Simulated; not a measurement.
I need a single point of ThTl3 (distorted cell). Use the program through its Python package. Use: LDA, PAW, cutoff 470 eV, 4×4×4 k-points, Fermi-Dirac smearing of 0.1 eV.

```yaml
crystal:
  lattice:
    - [4.74800, 0.00000, 0.00000]
    - [0.00000, 4.74800, 0.00000]
    - [0.00000, 0.00000, 4.74800]
  atoms:
    - { symbol: Th, position: [0.00779, 0.98212, 0.02784] }
    - { symbol: Tl, position: [0.98638, 0.49529, 0.50881] }
    - { symbol: Tl, position: [0.54615, 0.96589, 0.52370] }
    - { symbol: Tl, position: [0.44927, 0.47458, 0.97226] }
```

Script `scf.py`:
```python
from collections import defaultdict
from dataclasses import dataclass

import dft
import numpy as np


@dataclass(frozen=True)
class Options:
    functional: str = "lda"
    cutoff: int = 470
    k_spacing: float = 0.39
    filling: str = "fermi_dirac"


opts = Options()

crystal = (
    dft.Lattice.of((4.748, 0.0, 0.0), (0.0, 4.748, 0.0), (0.0, 0.0, 4.748))
    .atom("Th", (0.00779, 0.98212, 0.02784))
    .atom("Tl", (0.98638, 0.49529, 0.50881))
    .atom("Tl", (0.54615, 0.96589, 0.5237))
    .atom("Tl", (0.44927, 0.47458, 0.97226))
)

calc = (
    crystal.calculation()
    .functional(opts.functional)
    .pseudopotentials("paw")
    .basis(opts.cutoff)
    .kpoints(spacing=opts.k_spacing)
    .occupations(opts.filling)
    .band_table()
    .density_of_states(energy_step=0.05, projected=True)
)
session = calc.session()
planned = session.plan(threads=1)
outcome = planned.execute()
rep = outcome.report

for key in ("converged", "n_iterations", "n_electrons", "n_kpoints", "n_pw", "n_symmetry_ops", "free_energy_ev", "fermi_energy_ev"):
    print(f"{key:18s} {rep[key]}")

eps, occ = np.array(rep["eigenvalues_ev"]), np.array(rep["occupations"])
wk = np.tile(rep["kweights"], len(eps) // len(rep["kweights"]))
print(f"sum of w f eps = {wk @ (eps * occ).sum(axis=1):.4f} eV, reported band energy {rep['components']['e_band']:.4f} eV")

dos = outcome.density_of_states()
energy = np.asarray(dos.energies_ev) - dos.fermi_ev
projected = outcome.projected_density_of_states()
by_shell = defaultdict(float)
for site in projected.sites:
    for shell in site.shells:
        for part in shell.curves:
            by_shell[f"{site.species} {'spdf'[shell.l]}"] += np.sum(part.g_bin_mean_per_ev, axis=0)
print("E - E_F  " + " ".join(f"{name:>7s}" for name in by_shell))
for e in np.arange(-6, 6 + 0.1, 1.0):
    print(f"{e:7.1f}  " + " ".join(f"{np.interp(e, energy, curve):7.3f}" for curve in by_shell.values()))
```

`python scf.py` gives:
```text
converged          True
n_iterations       6
n_electrons        51.0
n_kpoints          36
n_pw               2517
n_symmetry_ops     1
free_energy_ev     -46312.97836622078
fermi_energy_ev    13.108051450548235
sum of w f eps = 88.8539 eV, reported band energy 88.8539 eV
E - E_F     Th s    Th p    Th d    Th f    Tl s    Tl p    Tl d
   -6.0    0.029   0.033   0.167   0.011   0.824   0.257   0.053
   -5.0    0.012   0.012   0.193   0.031   0.839   0.246   0.037
   -4.0    0.000   0.000   0.006   0.005   0.060   0.003   0.001
   -3.0    0.046   0.003   0.069   0.007   0.010   0.250   0.004
   -2.0    0.098   0.013   0.393   0.054   0.128   0.717   0.020
   -1.0    0.028   0.054   1.201   0.182   0.119   1.552   0.051
    0.0    0.031   0.019   1.079   0.577   0.194   1.262   0.049
    1.0    0.021   0.014   0.381   1.953   0.144   0.706   0.022
    2.0    0.000   0.000   0.220   0.218   0.001   0.007   0.008
    3.0    0.000   0.000   0.000   0.000   0.000   0.000   0.000
    4.0    0.000   0.000   0.000   0.000   0.000   0.000   0.000
    5.0    0.000   0.000   0.000   0.000   0.000   0.000   0.000
    6.0    0.000   0.000   0.000   0.000   0.000   0.000   0.000
```

What to keep in mind:
- Absolute energies stand on the zero of these potentials, so only differences at equal settings mean something. A total without «per atom» is that of the cell as typed.
- The mesh is modest for a metal, so energies can be off by several to tens of meV an atom and pressures by half a GPa or more; differences at equal mesh fare better.
- Only differences from the Fermi energy are physical; the zero of the scale is a convention.
- Projections exist only for the shells that the potentials hold, some of them semicore, and samples at single energies can miss narrow peaks.
- The cell is a database structure, distorted on purpose.
- Gaps and levels are Kohn-Sham values on a finite set of k-points, without spin-orbit coupling.
- The computed bands are complete only to about 1.6 eV above the Fermi level; beyond that the density of states is undercounted.
- Timing: 5.6 s on 1 thread of Intel(R) Xeon(R) 6975P-C (Granite Rapids), with other jobs on the host, peak memory 0.48 GiB.

(Lines on the test bed's own set-up are left out of the output.)
